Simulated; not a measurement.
# Cl9HSi3Sn: one molecule under many settings, part 2 of 2

Gaussian basis; the settings change from run to run.

## (6) PBE0/def2-TZVPP

This run has D3(BJ) with three-body dispersion.

The input, in.yaml:

```yaml
crystal:
  periodic: [false, false, false]
  atoms:
    - {symbol: Cl, position_ang: [-0.962293, 2.870973, 2.333776]}
    - {symbol: Si, position_ang: [-0.682506, 0.860666, 2.126428]}
    - {symbol: Cl, position_ang: [0.216277, 0.148451, 3.813896]}
    - {symbol: Cl, position_ang: [-2.504498, -0.032241, 1.934950]}
    - {symbol: Sn, position_ang: [0.743957, 0.356045, 0.062579]}
    - {symbol: Si, position_ang: [-0.514609, 1.208484, -1.996157]}
    - {symbol: Cl, position_ang: [-2.338083, 0.305042, -2.107222]}
    - {symbol: Cl, position_ang: [-0.794605, 3.226308, -1.883630]}
    - {symbol: Cl, position_ang: [0.524535, 0.786947, -3.700592]}
    - {symbol: Si, position_ang: [0.966461, -2.185078, -0.142636]}
    - {symbol: Cl, position_ang: [2.037765, -2.681630, -1.806479]}
    - {symbol: Cl, position_ang: [-0.884780, -3.025063, -0.287588]}
    - {symbol: Cl, position_ang: [1.905565, -2.959927, 1.494517]}
    - {symbol: H, position_ang: [2.274012, 1.091826, 0.186959]}
basis:
  gaussian: {orbitals: def2-TZVPP}
hamiltonian: {xc: {name: PBE0}, dispersion: d3bjatm}
output: {forces: true}
```

On the command line:

```console
$ dft run in.yaml --threads 11 --pin off --events-out ev --progress --plain --max-ram 174080MiB --backend cuda --devices 0, --max-vram 75GiB
```

Standard output, shortened:

```text
Functional definition: PBE0
  name "PBE0"
  cite "Adamo & Barone, J. Chem. Phys. 110, 6158 (1999) doi:10.1063/1.478522"
  cite "Perdew, Burke & Ernzerhof, Phys. Rev. Lett. 77, 3865 (1996) doi:10.1103/PhysRevLett.77.3865"
  parent pbe
[...]
4318 factors; their error is unknown
[...]
mean field -142156.32200366 eV, -5224.1484766187 hartree, gradient 5.9e-5 eV, S^2 0.000000; 0 other end points of the search recorded, 0 dependent functions left out
[...]
reference -142156.32205377 eV, -5224.1484784600 hartree; 109, 109 occupied and 459, 459 virtual orbitals, 4318 factors
Total energy: -142157.32470820 eV, -5224.1853253309 hartree
Atom 0 at    -0.962293     2.870973     2.333776 Å, force     0.001143    -0.000667    -0.000413 eV/Å
Atom 1 at    -0.682506     0.860666     2.126428 Å, force     0.006774    -0.002864    -0.010469 eV/Å
[...]
Atom 4 at     0.743957     0.356045     0.062579 Å, force    -0.015381    -0.007368    -0.001141 eV/Å
Atom 5 at    -0.514609     1.208484    -1.996157 Å, force     0.005826    -0.004561     0.010443 eV/Å
Atom 6 at    -2.338083     0.305042    -2.107222 Å, force     0.000694     0.000312    -0.000131 eV/Å
Atom 7 at    -0.794605     3.226308    -1.883630 Å, force     0.001130    -0.000723     0.000272 eV/Å
Atom 8 at     0.524535     0.786947    -3.700592 Å, force     0.000592     0.000577     0.001296 eV/Å
Atom 9 at     0.966461    -2.185078    -0.142636 Å, force    -0.001735     0.012649     0.000827 eV/Å
Atom 10 at     2.037765    -2.681630    -1.806479 Å, force     0.000190     0.001020     0.000943 eV/Å
Atom 11 at    -0.884780    -3.025063    -0.287588 Å, force     0.000665     0.000191     0.000115 eV/Å
Atom 12 at     1.905565    -2.959927     1.494517 Å, force     0.000418     0.001104    -0.000738 eV/Å
Atom 13 at     2.274012     1.091826     0.186959 Å, force    -0.001574    -0.000800    -0.000137 eV/Å
Dipole moment:     0.180904     0.086918     0.014719 e Å
```

Run time: 4.8 s. Hardware: 1 × H100 with 11 threads of AMD EPYC 7R13, shared host; peak host memory 2 GiB.

Largest force 0.017 eV/Å, dipole 0.97 D.

## (7) PBE-QIDH/def2-SVP

Options: atoms shaken by 0.03 Å, relativity set to scalar.

The input, in.yaml:

```yaml
crystal:
  periodic: [false, false, false]
  atoms:
    - {symbol: Cl, position_ang: [-0.953063, 2.851337, 2.307647]}
    - {symbol: Si, position_ang: [-0.678068, 0.845993, 2.112613]}
    - {symbol: Cl, position_ang: [0.251694, 0.169103, 3.826461]}
    - {symbol: Cl, position_ang: [-2.495374, -0.048937, 1.923058]}
    - {symbol: Sn, position_ang: [0.724384, 0.397973, 0.110584]}
    - {symbol: Si, position_ang: [-0.494559, 1.194392, -2.023883]}
    - {symbol: Cl, position_ang: [-2.344482, 0.348801, -2.099818]}
    - {symbol: Cl, position_ang: [-0.800643, 3.257791, -1.944149]}
    - {symbol: Cl, position_ang: [0.524109, 0.820780, -3.688775]}
    - {symbol: Si, position_ang: [0.990442, -2.154836, -0.176525]}
    - {symbol: Cl, position_ang: [2.111748, -2.648768, -1.834013]}
    - {symbol: Cl, position_ang: [-0.924382, -3.026645, -0.314905]}
    - {symbol: Cl, position_ang: [1.868455, -2.965822, 1.489129]}
    - {symbol: H, position_ang: [2.268729, 1.088635, 0.156478]}
basis:
  gaussian: {orbitals: def2-SVP}
hamiltonian: {xc: {name: PBE-QIDH}, pseudopotentials: {relativity: scalar}}
```

On the command line:

```console
$ dft run in.yaml --threads 11 --pin off --events-out ev --progress --plain --max-ram 174080MiB --backend cpu
```

Standard output, shortened:

```text
Functional definition: PBE-QIDH
  name "PBE-QIDH"
  cite "Brémond, Sancho-García, Pérez-Jiménez & Adamo, J. Chem. Phys. 141, 031101 (2014) doi:10.1063/1.4890314"
  cite "Perdew, Burke & Ernzerhof, Phys. Rev. Lett. 77, 3865 (1996) doi:10.1103/PhysRevLett.77.3865"
[...]
2322 factors; integrals over basis functions are off by at most 9.9e-4 eV
[...]
mean field -142402.23187377 eV, -5233.1854976617 hartree, gradient 4.6e-6 eV, S^2 0.000000; 0 other end points of the search recorded, 0 dependent functions left out
64 core orbitals not correlated: weight in the atoms' cores, before any rotation towards them, 1.000 or more for the frozen orbitals, at most 0.000 for the correlated occupied ones
reference -142402.23188857 eV, -5233.1854982054 hartree; 45, 45 occupied and 138, 138 virtual orbitals, 2322 factors
second order -48.43688892 eV of doubles, -0.00000000 eV of singles
Total energy: -142418.37751821 eV, -5233.7788391507 hartree
Relativity: scalar
```

Run time: 7 s. Hardware: 11 threads of AMD EPYC 7R13, shared host.

## (8) B97/def2-SVPD

The input, in.yaml:

```yaml
crystal:
  periodic: [false, false, false]
  atoms:
    - {symbol: Cl, position_ang: [-0.962293, 2.870973, 2.333776]}
    - {symbol: Si, position_ang: [-0.682506, 0.860666, 2.126428]}
    - {symbol: Cl, position_ang: [0.216277, 0.148451, 3.813896]}
    - {symbol: Cl, position_ang: [-2.504498, -0.032241, 1.934950]}
    - {symbol: Sn, position_ang: [0.743957, 0.356045, 0.062579]}
    - {symbol: Si, position_ang: [-0.514609, 1.208484, -1.996157]}
    - {symbol: Cl, position_ang: [-2.338083, 0.305042, -2.107222]}
    - {symbol: Cl, position_ang: [-0.794605, 3.226308, -1.883630]}
    - {symbol: Cl, position_ang: [0.524535, 0.786947, -3.700592]}
    - {symbol: Si, position_ang: [0.966461, -2.185078, -0.142636]}
    - {symbol: Cl, position_ang: [2.037765, -2.681630, -1.806479]}
    - {symbol: Cl, position_ang: [-0.884780, -3.025063, -0.287588]}
    - {symbol: Cl, position_ang: [1.905565, -2.959927, 1.494517]}
    - {symbol: H, position_ang: [2.274012, 1.091826, 0.186959]}
basis:
  gaussian: {orbitals: def2-SVPD}
hamiltonian: {xc: {name: B97}}
```

On the command line:

```console
$ dft run in.yaml --threads 11 --pin off --events-out ev --progress --plain --max-ram 174080MiB --backend cuda --devices 0, --max-vram 75GiB
```

Standard output, shortened:

```text
Functional definition: B97
  name "B97"
  cite "Becke, J. Chem. Phys. 107, 8554 (1997) doi:10.1063/1.475007"
[...]
      + integral(e_c_pw_opposite_spin*poly(b97_u_opposite, cos0, cos1, cos2))
3400 factors; integrals over basis functions are off by at most 6.0e-4 eV
[...]
mean field -142139.02054203 eV, -5223.5126596312 hartree, gradient 1.7e-5 eV, S^2 0.000000; 0 other end points of the search recorded, 0 dependent functions left out
reference -142139.02058978 eV, -5223.5126613859 hartree; 109, 109 occupied and 246, 246 virtual orbitals, 3400 factors
Total energy: -142139.02058978 eV, -5223.5126613859 hartree
```

Wall time 4.6 s (1 × H100 with 11 threads of AMD EPYC 7R13, shared host).

## (9) BLYP/ANO-RCC-VTZP

Options: atoms shaken by 0.15 Å, the search for lower states set to off.

The input, in.yaml:

```yaml
crystal:
  periodic: [false, false, false]
  atoms:
    - {symbol: Cl, position_ang: [-0.880479, 2.683930, 2.272688]}
    - {symbol: Si, position_ang: [-0.530017, 0.783252, 2.176953]}
    - {symbol: Cl, position_ang: [0.439268, 0.035528, 4.069726]}
    - {symbol: Cl, position_ang: [-2.394024, -0.016441, 2.097496]}
    - {symbol: Sn, position_ang: [0.718650, 0.353005, -0.144047]}
    - {symbol: Si, position_ang: [-0.549659, 1.314980, -1.899951]}
    - {symbol: Cl, position_ang: [-2.539087, 0.365924, -2.245491]}
    - {symbol: Cl, position_ang: [-0.797064, 3.022592, -1.961945]}
    - {symbol: Cl, position_ang: [0.413243, 0.887158, -3.467625]}
    - {symbol: Si, position_ang: [0.986680, -2.220725, -0.033486]}
    - {symbol: Cl, position_ang: [2.123166, -2.830171, -1.649945]}
    - {symbol: Cl, position_ang: [-0.853509, -2.997501, -0.614991]}
    - {symbol: Cl, position_ang: [1.677309, -2.879812, 1.471984]}
    - {symbol: H, position_ang: [1.989392, 1.005409, 0.234305]}
basis:
  gaussian: {orbitals: ANO-RCC-VTZP}
hamiltonian: {xc: {name: BLYP}}
scf: {lower_state_search: off}
output: {forces: true}
```

The command is unchanged.

Standard output, shortened:

```text
Functional definition: BLYP
  name "BLYP"
  cite "Becke, Phys. Rev. A 38, 3098 (1988) doi:10.1103/PhysRevA.38.3098"
  cite "Lee, Yang & Parr, Phys. Rev. B 37, 785 (1988) doi:10.1103/PhysRevB.37.785"
[...]
4657 factors; their error is unknown
[...]
mean field -304842.74334579 eV, -11202.7641881251 hartree, gradient 4.7e-6 eV, S^2 0.000000; 0 other end points of the search recorded, 0 dependent functions left out
[...]
reference -304842.74392729 eV, -11202.7642094948 hartree; 123, 123 occupied and 367, 367 virtual orbitals, 4657 factors
Total energy: -304842.74392729 eV, -11202.7642094948 hartree
Relativity: scalar
Atom 0 at    -0.880479     2.683930     2.272688 Å, force    -0.263218     3.514079     0.500044 eV/Å
Atom 1 at    -0.530017     0.783252     2.176953 Å, force     1.504171    -3.041298     0.543967 eV/Å
[...]
Atom 6 at    -2.539087     0.365924    -2.245491 Å, force     1.053202     0.394963     0.512926 eV/Å
Atom 7 at    -0.797064     3.022592    -1.961945 Å, force    -2.099382    13.150429     0.310782 eV/Å
Atom 8 at     0.413243     0.887158    -3.467625 Å, force     2.861199    -1.672449    -4.410176 eV/Å
Atom 9 at     0.986680    -2.220725    -0.033486 Å, force    -3.589153     3.237083    -7.980582 eV/Å
Atom 10 at     2.123166    -2.830171    -1.649945 Å, force     0.723642    -0.082670    -0.504295 eV/Å
Atom 11 at    -0.853509    -2.997501    -0.614991 Å, force    -0.435314    -0.170442     0.375626 eV/Å
Atom 12 at     1.677309    -2.879812     1.471984 Å, force     3.333964    -3.344419     7.805851 eV/Å
Atom 13 at     1.989392     1.005409     0.234305 Å, force     4.651389     2.405167     1.022237 eV/Å
Dipole moment:     0.523553     0.476931    -0.178165 e Å
Checks for a lower state left out: stability, starts, cluster_reference, orbital_swaps, neighbouring_geometries, increment
```

Run time: 12 s. Hardware: 1 × H100 with 11 threads of AMD EPYC 7R13, shared host; peak host memory 1.8 GiB.

Largest force 13.321 eV/Å, dipole 3.51 D.

## (10) All runs side by side

```
                 level  charge  multiplicity  geometry  functions  energy (eV)   time
         RPA/def2-SVPD       0             3   relaxed        355  -141958.334  7.5 s
      BHLYP/def2-TZVPP       1             2    shaken        568  -142189.881    6 s
      wPBEh/def2-mTZVP       0             1   relaxed        303  -142159.420  6.5 s
rPW86-PBE/ANO-RCC-VTZP       0             1   relaxed        490  -304978.023  9.5 s
       PBE0/def2-TZVPP       0             1   relaxed        568  -142157.325  4.8 s
     PBE-QIDH/def2-SVP       0             1    shaken        247  -142418.378    7 s
         B97/def2-SVPD       0             1   relaxed        355  -142139.021  4.6 s
     BLYP/ANO-RCC-VTZP       0             1    shaken        490  -304842.744   12 s
```

## (11) Results

This closing draws on all 2 parts.

| quantity | value |
| --- | --- |
| runs | 8 |
| quickest | B97/def2-SVPD, 4.6 s |
| slowest | BLYP/ANO-RCC-VTZP, 12 s |
| spread of total energies, same state and geometry | 162839.0 eV |

Run time spans a factor of 3, from B97/def2-SVPD to BLYP/ANO-RCC-VTZP. The jobs differ in tasks and options as well as level. Total energies at one charge and spin differ by 162839 eV between levels, so only differences within one level mean anything. Some of these runs are scalar-relativistic and others not, which shifts the totals of all-electron atoms past neon by eV; core potentials, where a basis has them, take the core out of the total altogether. At the PBE0-D4/def2-TZVP geometry and in the same state, runs without warnings or point charges leave forces up to 0.02 eV/Å (PBE0/def2-TZVPP), against 13.3 eV/Å where the atoms were moved.
